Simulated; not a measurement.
# Be3ReW: a trial structure relaxed, part 2 of 3

Where does this trial cell of Be3ReW go when cell and atoms are let free?

DFT PBE, scalar-relativistic, plane waves, PAW.

**4. Spin check on a coarse mesh**

The input, input.yaml:

```yaml
crystal:
  lattice:
    - [4.0994897683, 0.0, 0.0]
    - [0.0, 4.0994897683, 0.0]
    - [0.0, 0.0, 4.0994897683]
  atoms:
    - { symbol: Be, position: [0.5, 0.0, 0.0] }
    - { symbol: Be, position: [0.0, 0.5, 0.0] }
    - { symbol: Be, position: [0.0, 0.0, 0.5] }
    - { symbol: Re, position: [0.5, 0.5, 0.5], spin: 1.0 }
    - { symbol: W, position: [0.0, 0.0, 0.0] }
basis:
  ecutwfc: 420
kpoints:
  mp_grid: { grid: [4, 4, 4] }
hamiltonian:
  xc: pbe
scf:
  occupations: { method: gaussian, width: 0.1 }
  lower_state_search: "off"
output:
  forces: true
  stress: true
  eigenvalues: true
  populations: true
magnetization:
  spin_polarized: true
```

Started as:

```bash
> dft run input.yaml --threads 1 --pin off --max-ram 2048MiB --backend cpu --events-out ev --progress --plain --runs-dir out
```

The log of the run (excerpt; [...] marks lines left out):

```text
[...]
SCF converged after 12 iterations
Magnetization: 2.0478 μB (18.5239 up, 16.4761 down)
Absolute magnetization: 2.1797 μB (∫|ρ↑−ρ↓|, with the PAW one-centre terms)
Spin contamination: 0.0450 ħ² per cell (⟨S²⟩ above its minimum at these occupations)
[...]
       -0.000000       1.992827       0.000000
        0.000000       0.000000       1.992827
  P = ⅓ Tr σ = 1.9928 GPa (19.928 kbar)
--- Band table (eV; the first three rows and the last of 20) ---
[... band rows left out ...]
[...]
--- Löwdin populations: 5 sites ---
  site symbol       q [e]    m [muB]
     0     Be      0.9242    -0.0172
     1     Be      0.9242    -0.0172
     2     Be      0.9242    -0.0172
     3     Re     14.9910     2.0377
     4      W     15.7779     0.0836
  spilling = 0.041673 (of n_electrons = 35.000000)
```

Run time: 2.9 s. Hardware: 1 thread of Arm Neoverse V2, shared host; peak memory 0.33 GiB.

Site by site:

```tsv
atom	moment in the atom's sphere (μB)	Löwdin electrons
Be1	-0.01	0.92
Be2	-0.01	0.92
Be3	-0.01	0.92
Re4	1.71	14.99
W5	0.04	15.78
```

The Löwdin counts miss 1.46 of the 35 electrons, which the atomic orbitals do not span, so they are no charges.

The same cell is solved with trial moments on Re. The largest site moment that stays is 1.71 μB and the cell's total 2.05 μB. The workflow keeps spin only above 0.25 μB on a site, so spin is kept from here on.

**5. Relaxation on the finer mesh**

The end of the coarse run is made exact in the group found at a tolerance of 0.06 Å and reduced to its primitive cell.

The input, input.yaml:

```yaml
crystal:
  lattice:
    - [4.0994897683, 0.0, 0.0]
    - [0.0, 4.0994897683, 0.0]
    - [0.0, 0.0, 4.0994897683]
  atoms:
    - { symbol: Be, position: [0.5, 0.0, 0.0] }
    - { symbol: Be, position: [0.0, 0.5, 0.0] }
    - { symbol: Be, position: [0.0, 0.0, 0.5] }
    - { symbol: Re, position: [0.5, 0.5, 0.5], spin: 1.88 }
    - { symbol: W, position: [0.0, 0.0, 0.0] }
basis:
  ecutwfc: 420
kpoints:
  mp_grid: { grid: [10, 10, 10] }
hamiltonian:
  xc: pbe
scf:
  occupations: { method: gaussian, width: 0.1 }
output:
  forces: true
  stress: true
  eigenvalues: true
  populations: true
magnetization:
  spin_polarized: true
relax:
  adjacent_minimum: "off"
  f_tol: 0.01
  max_steps: 80
  cell: { stress_tol: 0.05 }
```

Started as:

```bash
> dft run input.yaml --threads 1 --pin off --max-ram 2048MiB --backend cpu --events-out ev --progress --plain --runs-dir out
```

The log of the run:

```text
Warning: RAYON_NUM_THREADS=1 ignored (pool sized by the plan → 1); use --threads N
[... 10 set-up lines as earlier in the session ...]
Crystal: 5 atoms, lattice volume = 68.895 Å³
Basis set: ecut = 420 eV, 1357 PW (Γ), exchange–correlation on 60×60×60 points (8 copies of the dense FFT grid, shifted against one another)
Bands: 24, of which v1, the nominal top of the filled ones, is band 18 counted from 1 (17 counted from 0)
[... 1 set-up line as earlier in the session ...]
Space group: Pm-3m (ITA 221), of the structure as read, at distance tolerance 4.1e-5 Å
Magnetic group: BNS 221.92 (UNI 1594), of the structure as read, at distance tolerance 4.1e-5 Å
k-points: 56 of 1000
[... 7 set-up lines as earlier in the session ...]
Initial density: superposition of atomic densities (chi_scale 0.1, normalization cell, long waves kept (reshape's long-wave potential 0.00 eV rms))
Starting moments: Σ|m| = 1.88 μB on 1 of 5 sites
[... 2 set-up lines as earlier in the session ...]
SCF iter   1: F=—  HF=-21523.011313 eV  |F-HF|=—  |Δ(HF+E_count)|=         —  Δρ=3.26e-2 (↑3.26e-2 ↓3.08e-2)  dr2=3.88e0  dr2_m=1.18e-1  M=1.933 μB ∫|m|=1.998 μB  β_m=0.30  ethr=3.10e-3  ⟨swp⟩=5.5  Hψ=11852  notcnv=0
Mixer restart at iter 1: flushing history
preconditioner: auto → Kerker (q_TF=auto, 2.437 Å⁻¹)  [metal: Δε(μ)=0.027 eV  Ē_g=5.372 eV  σ=0.100 eV  W_gap=0.15  n_scr=18 (ndim 8)  ℏωp=19.5 eV  f_vac=0.000  D(μ)=2.05/eV (n_scr^D=18)]
spin=Collinear: Kerker preconditioning applied to the charge; magnetization (m = ρ↑ − ρ↓) channel mixes plain (no charge-response kernel on spin).
SCF iter   2: F=—  HF=-21522.688971 eV  |F-HF|=—  |Δ(HF+E_count)|=   3.22e-1  Δρ=2.42e-2 (↑2.42e-2 ↓2.32e-2)  dr2=1.95e0  dr2_m=7.18e-2  M=1.949 μB ∫|m|=2.022 μB  β_m=0.65  ethr=3.10e-3  ⟨swp⟩=2.0  Hψ=4101  notcnv=0  defer=140
SCF iter   3: F=—  HF=-21522.248663 eV  |F-HF|=—  |Δ(HF+E_count)|=   4.40e-1  Δρ=5.76e-3 (↑5.76e-3 ↓4.70e-3)  dr2=9.55e-2  dr2_m=4.52e-4  M=1.967 μB ∫|m|=2.087 μB  β_m=0.82  ethr=3.10e-3  ⟨swp⟩=2.1  Hψ=4298  notcnv=0  defer=157
SCF iter   4: F=—  HF=-21522.327316 eV  |F-HF|=—  |Δ(HF+E_count)|=         —  Δρ=2.09e-3 (↑1.88e-3 ↓2.09e-3)  dr2=1.67e-2  dr2_m=7.33e-4  M=1.991 μB ∫|m|=2.135 μB  β_m=0.82  ethr=2.73e-4  ⟨swp⟩=2.1  Hψ=5831  notcnv=0  defer=163
Mixer restart at iter 4: flushing history
SCF iter   5: F=—  HF=-21522.325182 eV  |F-HF|=—  |Δ(HF+E_count)|=   2.13e-3  Δρ=7.39e-4 (↑7.39e-4 ↓6.60e-4)  dr2=1.25e-3  dr2_m=5.55e-5  M=1.991 μB ∫|m|=2.141 μB  β_m=0.80  ethr=4.78e-5  ⟨swp⟩=2.0  Hψ=3607  notcnv=0  defer=163
SCF iter   6: F=—  HF=-21522.325254 eV  |F-HF|=—  |Δ(HF+E_count)|=   7.22e-5  Δρ=2.89e-4 (↑2.89e-4 ↓2.61e-4)  dr2=2.05e-4  dr2_m=9.67e-6  M=1.992 μB ∫|m|=2.145 μB  β_m=0.90  ethr=3.56e-6  ⟨swp⟩=2.3  Hψ=3917  notcnv=0  defer=163
SCF iter   7: F=—  HF=-21522.325249 eV  |F-HF|=—  |Δ(HF+E_count)|=   4.98e-6  Δρ=8.24e-5 (↑7.94e-5 ↓8.24e-5)  dr2=1.79e-5  dr2_m=3.55e-7  M=1.992 μB ∫|m|=2.147 μB  β_m=0.93  ethr=5.85e-7  ⟨swp⟩=2.3  Hψ=3839  notcnv=0  defer=163
SCF iter   8: F=—  HF=-21522.325345 eV  |F-HF|=—  |Δ(HF+E_count)|=   9.65e-5  Δρ=2.39e-5 (↑2.07e-5 ↓2.39e-5)  dr2=3.11e-6  dr2_m=3.55e-9  M=1.992 μB ∫|m|=2.148 μB  β_m=0.97  ethr=5.11e-8  ⟨swp⟩=2.2  Hψ=3561  notcnv=0  defer=163
SCF iter   9: F=—  HF=-21522.325345 eV  |F-HF|=—  |Δ(HF+E_count)|=   5.45e-8  Δρ=6.49e-6 (↑6.26e-6 ↓6.49e-6)  dr2=1.77e-7  dr2_m=9.61e-10  M=1.992 μB ∫|m|=2.148 μB  β_m=0.98  ethr=8.88e-9  ⟨swp⟩=2.1  Hψ=3607  notcnv=0  defer=163
SCF iter  10: F=—  HF=-21522.325345 eV  |F-HF|=—  |Δ(HF+E_count)|=   7.72e-8  Δρ=2.19e-6 (↑1.20e-6 ↓2.19e-6)  dr2=1.66e-8  dr2_m=3.70e-10  M=1.992 μB ∫|m|=2.148 μB  β_m=0.99  ethr=5.06e-10  ⟨swp⟩=2.3  Hψ=4073  notcnv=0  defer=163
SCF iter  11: F=-21522.325345 eV  HF=-21522.325345 eV  |F-HF|=8.22e-10  |Δ(HF+E_count)|=   1.32e-9  Δρ=4.29e-7 (↑2.96e-7 ↓4.29e-7)  dr2=9.13e-10  dr2_m=7.22e-12  M=1.992 μB ∫|m|=2.148 μB  ethr=4.73e-11  ⟨swp⟩=7.1  Hψ=9069  notcnv=0
SCF 1 converged in 11 iterations: F = -21522.325345 eV  dr2 = 9.13e-10
relax step   1: F+E_penalty+E_count = -21522.32534533 eV  Δ(F+E_penalty+E_count) = +0.000e0 eV  max|allowed force component| = 2.447e-29 eV/Å  Δτ_max = 0.0000 Å  P = +1.757 GPa  Ω = 68.895 Å³  (11 SCF iters, dr2 threshold 1.00e-7 eV, accepted)
Crystal: 5 atoms, lattice volume = 69.830 Å³
[... 1 set-up line as earlier in the session ...]
Starting moments: Σ|m| = 1.88 μB on 1 of 5 sites; this step starts from the density that it was given
[... 1 set-up line as earlier in the session ...]
iter 1 solved again at ethr=1.00e-5 eV; its pass at ethr=3.10e-3 eV (dr2=3.51e-3 eV) is discarded
SCF iter   1: F=—  HF=-21522.331653 eV  |F-HF|=—  |Δ(HF+E_count)|=         —  Δρ=1.17e-3 (↑1.17e-3 ↓6.24e-4)  dr2=3.42e-3  dr2_m=2.98e-4  M=2.011 μB ∫|m|=2.177 μB  β_m=0.65  ethr=1.00e-5  ⟨swp⟩=1.0  Hψ=13341  notcnv=0
preconditioner: auto → none  [metal: Δε(μ)=0.010 eV  Ē_g=5.270 eV  σ=0.100 eV  W_gap=0.06  n_scr=6 (ndim 8)  ℏωp=19.4 eV  f_vac=0.000  D(μ)=1.69/eV (n_scr^D=6)]
SCF iter   2: F=—  HF=-21522.331866 eV  |F-HF|=—  |Δ(HF+E_count)|=   2.13e-4  Δρ=1.10e-3 (↑8.54e-4 ↓1.10e-3)  dr2=6.87e-3  dr2_m=5.31e-5  M=2.012 μB ∫|m|=2.180 μB  β_m=0.26  ethr=9.77e-6  ⟨swp⟩=2.0  Hψ=3809  notcnv=0
SCF iter   3: F=—  HF=-21522.331062 eV  |F-HF|=—  |Δ(HF+E_count)|=   8.04e-4  Δρ=4.82e-4 (↑3.55e-4 ↓4.82e-4)  dr2=1.88e-4  dr2_m=8.22e-5  M=2.012 μB ∫|m|=2.179 μB  β_m=0.48  ethr=9.77e-6  ⟨swp⟩=2.0  Hψ=3697  notcnv=0
SCF iter   4: F=—  HF=-21522.331081 eV  |F-HF|=—  |Δ(HF+E_count)|=   1.90e-5  Δρ=1.75e-4 (↑1.75e-4 ↓1.56e-4)  dr2=4.04e-6  dr2_m=1.62e-5  M=2.013 μB ∫|m|=2.182 μB  β_m=0.53  ethr=5.37e-7  ⟨swp⟩=2.2  Hψ=3838  notcnv=0
SCF iter   5: F=—  HF=-21522.331084 eV  |F-HF|=—  |Δ(HF+E_count)|=   2.66e-6  Δρ=4.35e-5 (↑3.52e-5 ↓4.35e-5)  dr2=5.53e-7  dr2_m=8.98e-7  M=2.013 μB ∫|m|=2.183 μB  β_m=0.64  ethr=1.15e-8  ⟨swp⟩=2.2  Hψ=4619  notcnv=0
SCF iter   6: F=—  HF=-21522.331084 eV  |F-HF|=—  |Δ(HF+E_count)|=   4.53e-7  Δρ=1.21e-5 (↑8.10e-6 ↓1.21e-5)  dr2=4.89e-8  dr2_m=5.59e-8  M=2.013 μB ∫|m|=2.184 μB  β_m=0.82  ethr=1.58e-9  ⟨swp⟩=2.0  Hψ=4243  notcnv=0
SCF iter   7: F=-21522.331084 eV  HF=-21522.331084 eV  |F-HF|=1.14e-7  |Δ(HF+E_count)|=   1.03e-7  Δρ=4.55e-6 (↑4.55e-6 ↓3.39e-6)  dr2=1.23e-7  dr2_m=5.61e-10  M=2.013 μB ∫|m|=2.184 μB  ethr=1.40e-10  ⟨swp⟩=1.3  Hψ=8148  notcnv=0
SCF 2 converged in 7 iterations: F = -21522.331084 eV  dr2 = 1.23e-7
relax step   2: F+E_penalty+E_count = -21522.33108427 eV  Δ(F+E_penalty+E_count) = -5.739e-3 eV  max|allowed force component| = 6.676e-29 eV/Å  Δτ_max = 0.0000 Å  P = +0.332 GPa  Ω = 69.830 Å³  energy of the carried Pulay correction = -2.989e-4 eV  (7 SCF iters, dr2 threshold 5.00e-7 eV, accepted)
Crystal: 5 atoms, lattice volume = 70.051 Å³
iter 1 solved again at ethr=5.92e-7 eV; its pass at ethr=3.10e-3 eV (dr2=2.07e-4 eV) is discarded
SCF iter   1: F=—  HF=-21522.331279 eV  |F-HF|=—  |Δ(HF+E_count)|=         —  Δρ=2.80e-4 (↑2.80e-4 ↓1.49e-4)  dr2=1.85e-4  dr2_m=1.79e-5  M=2.018 μB ∫|m|=2.192 μB  β_m=0.65  ethr=5.92e-7  ⟨swp⟩=2.5  Hψ=12621  notcnv=0
preconditioner: auto → none  [metal: Δε(μ)=0.022 eV  Ē_g=5.255 eV  σ=0.100 eV  W_gap=0.12  n_scr=6 (ndim 8)  ℏωp=19.3 eV  f_vac=0.000  D(μ)=1.71/eV (n_scr^D=6)]
SCF iter   2: F=—  HF=-21522.331291 eV  |F-HF|=—  |Δ(HF+E_count)|=   1.22e-5  Δρ=2.58e-4 (↑1.97e-4 ↓2.58e-4)  dr2=3.70e-4  dr2_m=3.22e-6  M=2.019 μB ∫|m|=2.192 μB  β_m=0.26  ethr=5.29e-7  ⟨swp⟩=2.0  Hψ=3797  notcnv=0
SCF iter   3: F=—  HF=-21522.331247 eV  |F-HF|=—  |Δ(HF+E_count)|=   4.41e-5  Δρ=1.13e-4 (↑8.75e-5 ↓1.13e-4)  dr2=8.11e-6  dr2_m=4.95e-6  M=2.018 μB ∫|m|=2.192 μB  β_m=0.47  ethr=5.29e-7  ⟨swp⟩=2.0  Hψ=3714  notcnv=0
SCF iter   4: F=—  HF=-21522.331248 eV  |F-HF|=—  |Δ(HF+E_count)|=   7.91e-7  Δρ=4.00e-5 (↑4.00e-5 ↓3.75e-5)  dr2=2.41e-7  dr2_m=8.98e-7  M=2.019 μB ∫|m|=2.193 μB  β_m=0.53  ethr=2.32e-8  ⟨swp⟩=2.2  Hψ=3821  notcnv=0
SCF iter   5: F=—  HF=-21522.331248 eV  |F-HF|=—  |Δ(HF+E_count)|=   1.91e-7  Δρ=1.08e-5 (↑6.60e-6 ↓1.08e-5)  dr2=6.37e-8  dr2_m=4.38e-8  M=2.019 μB ∫|m|=2.193 μB  β_m=0.64  ethr=6.88e-10  ⟨swp⟩=2.2  Hψ=4504  notcnv=0
SCF iter   6: F=-21522.331248 eV  HF=-21522.331248 eV  |F-HF|=1.28e-8  |Δ(HF+E_count)|=   5.34e-8  Δρ=3.50e-6 (↑1.54e-6 ↓3.50e-6)  dr2=1.88e-8  dr2_m=2.29e-9  M=2.019 μB ∫|m|=2.193 μB  ethr=1.82e-10  ⟨swp⟩=1.9  Hψ=8127  notcnv=0
SCF 3 converged in 6 iterations: F = -21522.331248 eV  dr2 = 1.88e-8
relax step   3: F+E_penalty+E_count = -21522.33124814 eV  Δ(F+E_penalty+E_count) = -1.639e-4 eV  max|allowed force component| = 3.389e-29 eV/Å  Δτ_max = 0.0000 Å  P = +0.008 GPa  Ω = 70.051 Å³  energy of the carried Pulay correction = -3.692e-4 eV  (6 SCF iters, dr2 threshold 2.76e-7 eV, accepted)
[... 1 set-up line as earlier in the session ...]
iter 1 solved again at ethr=3.36e-8 eV; its pass at ethr=3.10e-3 eV (dr2=1.18e-5 eV) is discarded
SCF iter   1: F=—  HF=-21522.331624 eV  |F-HF|=—  |Δ(HF+E_count)|=         —  Δρ=3.10e-5 (↑2.87e-5 ↓3.10e-5)  dr2=1.56e-7  dr2_m=9.98e-9  M=2.019 μB ∫|m|=2.193 μB  β_m=0.65  ethr=3.36e-8  ⟨swp⟩=3.3  Hψ=19127  notcnv=0
preconditioner: auto → none  [metal: Δε(μ)=0.026 eV  Ē_g=5.255 eV  σ=0.100 eV  W_gap=0.14  n_scr=6 (ndim 8)  ℏωp=19.3 eV  f_vac=0.000  D(μ)=1.72/eV (n_scr^D=6)]
SCF iter   2: F=—  HF=-21522.331629 eV  |F-HF|=—  |Δ(HF+E_count)|=   5.06e-6  Δρ=1.06e-5 (↑1.01e-5 ↓1.06e-5)  dr2=2.77e-8  dr2_m=2.08e-9  M=2.019 μB ∫|m|=2.194 μB  β_m=0.58  ethr=4.46e-10  ⟨swp⟩=2.1  Hψ=4529  notcnv=0
SCF iter   3: F=—  HF=-21522.331629 eV  |F-HF|=—  |Δ(HF+E_count)|=   6.72e-7  Δρ=3.96e-6 (↑3.34e-6 ↓3.96e-6)  dr2=1.85e-8  dr2_m=3.60e-10  M=2.019 μB ∫|m|=2.194 μB  β_m=0.50  ethr=7.92e-11  ⟨swp⟩=2.0  Hψ=3751  notcnv=0
SCF iter   4: F=—  HF=-21522.331629 eV  |F-HF|=—  |Δ(HF+E_count)|=   7.78e-8  Δρ=1.04e-6 (↑1.04e-6 ↓9.52e-7)  dr2=1.42e-9  dr2_m=1.33e-10  M=2.019 μB ∫|m|=2.194 μB  β_m=0.45  ethr=5.28e-11  ⟨swp⟩=2.0  Hψ=3693  notcnv=0
SCF iter   5: F=—  HF=-21522.331629 eV  |F-HF|=—  |Δ(HF+E_count)|=   7.14e-8  Δρ=6.39e-7 (↑4.45e-7 ↓6.39e-7)  dr2=2.05e-10  dr2_m=9.48e-11  M=2.019 μB ∫|m|=2.194 μB  β_m=0.72  ethr=4.06e-12  ⟨swp⟩=2.0  Hψ=3597  notcnv=0
SCF iter   6: F=—  HF=-21522.331629 eV  |F-HF|=—  |Δ(HF+E_count)|=   1.68e-9  Δρ=2.18e-7 (↑1.12e-7 ↓2.18e-7)  dr2=3.62e-11  dr2_m=1.32e-11  M=2.019 μB ∫|m|=2.194 μB  β_m=0.79  ethr=1.00e-12  ⟨swp⟩=2.1  Hψ=4020  notcnv=0
SCF iter   7: F=—  HF=-21522.331629 eV  |F-HF|=—  |Δ(HF+E_count)|=  9.82e-11  Δρ=1.17e-7 (↑4.27e-8 ↓1.17e-7)  dr2=5.09e-11  dr2_m=9.61e-13  M=2.019 μB ∫|m|=2.194 μB  β_m=0.83  ethr=1.00e-12  ⟨swp⟩=1.6  Hψ=3113  notcnv=0
SCF iter   8: F=-21522.331629 eV  HF=-21522.331629 eV  |F-HF|=3.64e-12  |Δ(HF+E_count)|=  3.64e-12  Δρ=1.19e-8 (↑1.19e-8 ↓7.16e-9)  dr2=5.54e-13  dr2_m=7.03e-15  M=2.019 μB ∫|m|=2.194 μB  ethr=1.00e-12  ⟨swp⟩=2.3  Hψ=7885  notcnv=0
SCF 4 converged in 8 iterations: F = -21522.331629 eV  dr2 = 5.54e-13
relax step   4: F+E_penalty+E_count = -21522.33162941 eV  Δ(F+E_penalty+E_count) = -3.813e-4 eV  max|allowed force component| = 1.338e-29 eV/Å  Δτ_max = 0.0000 Å  P = +0.010 GPa  Ω = 70.051 Å³  stress off target by 1.01e-2 GPa  SCF on the basis re-selected at this cell (its energy is not comparable with the rows above)  (8 SCF iters)
basis re-selected at this cell: Δ(F+E_penalty+E_count) = -3.813e-4 eV, ΔP = +0.003 GPa vs the last step (what re-selecting the basis moved, of the pressure what is left beyond the Pulay correction that the steps carried, after the strain that the cell walked since its last selection, with what the two solves' SCF thresholds leave and, on support functions, any second-order correction that the steps lacked; it is no measure of the basis error at this ecutwfc). This SCF's stress stands 1.01e-2 GPa from its target on what of the cell is left free (relax.cell.stress_tol is 5.00e-2 GPa) and its largest allowed force component is 1.34e-29 eV/Å (relax.f_tol is 1.00e-2 eV/Å): within both
SCF converged after 8 iterations
Magnetization: 2.0189 μB (18.5094 up, 16.4906 down)
Absolute magnetization: 2.1948 μB (∫|ρ↑−ρ↓|, with the PAW one-centre terms)
Spin contamination: 0.0526 ħ² per cell (⟨S²⟩ above its minimum at these occupations)
Per-site moments (μB) at R_I (Å): [(-0.010928840678847158, 0.8502216494542642), (-0.01092884067884713, 0.8502216494542642), (-0.0109288406788471, 0.8502216494542642), (1.739724988880174, 1.202394987681444), (0.029944265312036145, 0.8502216494542642)]
Free energy (F): -21522.331629 eV
Harris-Foulkes:  -21522.331629 eV  (|F-HF|=3.64e-12)
Internal energy: -21522.323049 eV  (E = F + TS)
E sigma→0 (E₀):  -21522.327339 eV
Entropy (-TS):   -0.008580 eV (-1.716 meV/atom)
Fermi energy:    11.448287 eV
--- Per-component energies (eV) ---
  E_band       = -427.516480
  E_kinetic    = 1043.726996
  E_local      = -2416.173112  (includes V_loc(G=0)·N_el)
  E_nonlocal   = 75.331742
  E_hartree    = 869.643262
  E_xc         = -721.992861
  E_vxc        = -594.626970  (∫ρ·V_xc dr)
  E_paw        = -17403.157986  (= ΣΔE_a)
  E_vpaw       = -275.061508  (= ΣTr[D̂ρ^β])
  E_aug_tail   = -0.000150  (compensation charges beyond the density's cutoff)
  E_ewald      = -2969.700939
  E_smearing   = -0.008580  (= −TS)
  E_closure    = 0.000000  (closes the sum)
  Σ components = -21522.331629   (vs F -21522.331629, Δ=0.00e0)
--- Forces (eV/Å), atoms counted from 1 ---
  atom   1  Be    -0.00000000     0.00000000     0.00000000
  atom   2  Be     0.00000000    -0.00000000    -0.00000000
  atom   3  Be     0.00000000     0.00000000    -0.00000000
  atom   4  Re     0.00000000    -0.00000000     0.00000000
  atom   5  W      0.00000000     0.00000000    -0.00000000
  max |Σ_I F_I| component: 1.72e-29 eV/Å
--- Stress (GPa, compression-positive) ---
        0.010127       0.000000       0.000000
        0.000000       0.010127      -0.000000
        0.000000      -0.000000       0.010127
  P = ⅓ Tr σ = 0.0101 GPa (0.101 kbar)
--- Band table (eV; the first three rows and the last of 112) ---
  k-point 0 ↑: bands = ["-69.2316", "-60.9084", "-31.1431", "-31.1431", "-31.1431", "-25.4636", "-25.4636", "-25.4636", "3.3557", "7.7078", "7.7078", "9.9892", "9.9892", "9.9892", "10.9290", "10.9290", "11.3974", "11.3974", "11.3974", "12.6398", "12.6398", "12.6398", "14.6459", "16.5027"]
  k-point 1 ↑: bands = ["-69.2316", "-60.9085", "-31.1435", "-31.1430", "-31.1430", "-25.4634", "-25.4634", "-25.4620", "3.4531", "7.7088", "7.7604", "9.9095", "9.9095", "10.0263", "10.7988", "10.8523", "10.9883", "11.1183", "11.1183", "12.5820", "13.0156", "13.0156", "15.1406", "16.5979"]
  k-point 2 ↑: bands = ["-69.2315", "-60.9087", "-31.1448", "-31.1429", "-31.1429", "-25.4632", "-25.4632", "-25.4581", "3.7426", "7.6316", "7.9166", "9.7190", "9.7190", "10.1150", "10.1316", "10.4536", "10.6686", "10.6686", "10.8388", "12.4230", "13.7418", "13.7418", "16.0559", "16.8321"]
  k-point 55 ↓: bands = ["-68.3796", "-60.8894", "-30.0266", "-30.0266", "-30.0266", "-25.4144", "-25.4144", "-25.4144", "7.8908", "7.8908", "7.8908", "8.3741", "8.7312", "8.7312", "8.7312", "9.7238", "9.7238", "11.9868", "12.5749", "12.5749", "15.1091", "15.1091", "15.1091", "16.7052"]
--- Relaxed structure (3 steps of the walk, 3 accepted, 1 SCFs on fresh bases) ---
  F+E_penalty+E_count = -21522.33162941 eV   max|allowed force component| = 1.338e-29 eV/Å   (the final SCF, on the basis selected at the relaxed cell)
  cell:  # Å, volume = 70.0510 Å³
    - [4.122286785232797, 1.4043239177823594e-34, 6.419766481290786e-35]
    - [1.4043239177823594e-34, 4.122286785232797, 0.0]
    - [6.419766481290786e-35, 0.0, 4.122286785232797]
  atoms:
    - { symbol: Be, position: [0.49999999999999994, 6.117154640437049e-38, -2.141004114012137e-38] }
    - { symbol: Be, position: [6.728870088927642e-38, 0.49999999999999994, 3.9761505161702265e-38] }
    - { symbol: Be, position: [2.5080333979475535e-37, 7.646443219363593e-39, 0.49999999999999994] }
    - { symbol: Re, position: [0.49999999999999994, 0.49999999999999994, 0.49999999999999994] }
    - { symbol: W, position: [-1.7739748504439349e-37, -1.4528242239277282e-37, -3.670292764436594e-38] }
--- Löwdin populations: 5 sites ---
  site symbol       q [e]    m [muB]
     0     Be      0.9293    -0.0220
     1     Be      0.9293    -0.0220
     2     Be      0.9293    -0.0220
     3     Re     14.9746     2.0661
     4      W     15.7886     0.0525
  spilling = 0.041393 (of n_electrons = 35.000000)
```

Run time: 45 s. Hardware: 1 thread of Arm Neoverse V2, shared host; peak memory 0.46 GiB.

The steps of the relaxation:

| step | E - E(step 1) (eV/cell) | largest force component (eV/Å) | pressure (GPa) | volume (Å³) |
| --- | --- | --- | --- | --- |
| 1 | 0.0000 | 0.0000 | 1.76 | 68.90 |
| 2 | -0.0057 | 0.0000 | 0.33 | 69.83 |
| 3 | -0.0059 | 0.0000 | 0.01 | 70.05 |
| 4 | -0.0063 | 0.0000 | 0.01 | 70.05 |

Step 1 is the start. Step 4 repeats the geometry before it on a plane-wave basis chosen anew for that cell, so its energy need not be comparable with the rows above.

|  | before | after | change |
| --- | --- | --- | --- |
| a (Å) | 4.099 | 4.122 | +0.6 % |
| b (Å) | 4.099 | 4.122 | +0.6 % |
| c (Å) | 4.099 | 4.122 | +0.6 % |
| volume (Å³/atom) | 13.78 | 14.01 | +1.7 % |
| shortest distance (Å) | 2.050 | 2.061 | +0.6 % |
| space group (0.01 Å) | Pm-3m | Pm-3m | same |

The run keeps the 48 symmetry operations of the start, so it could not have lowered the symmetry.

Per atom:

```tsv
atom	moment in the atom's sphere (μB)	Löwdin electrons
Be1	-0.01	0.93
Be2	-0.01	0.93
Be3	-0.01	0.93
Re4	1.74	14.97
W5	0.03	15.79
```

The Löwdin counts miss 1.45 of the 35 electrons, which the atomic orbitals do not span, so they are no charges.

(Continued in part 3 of 3.)
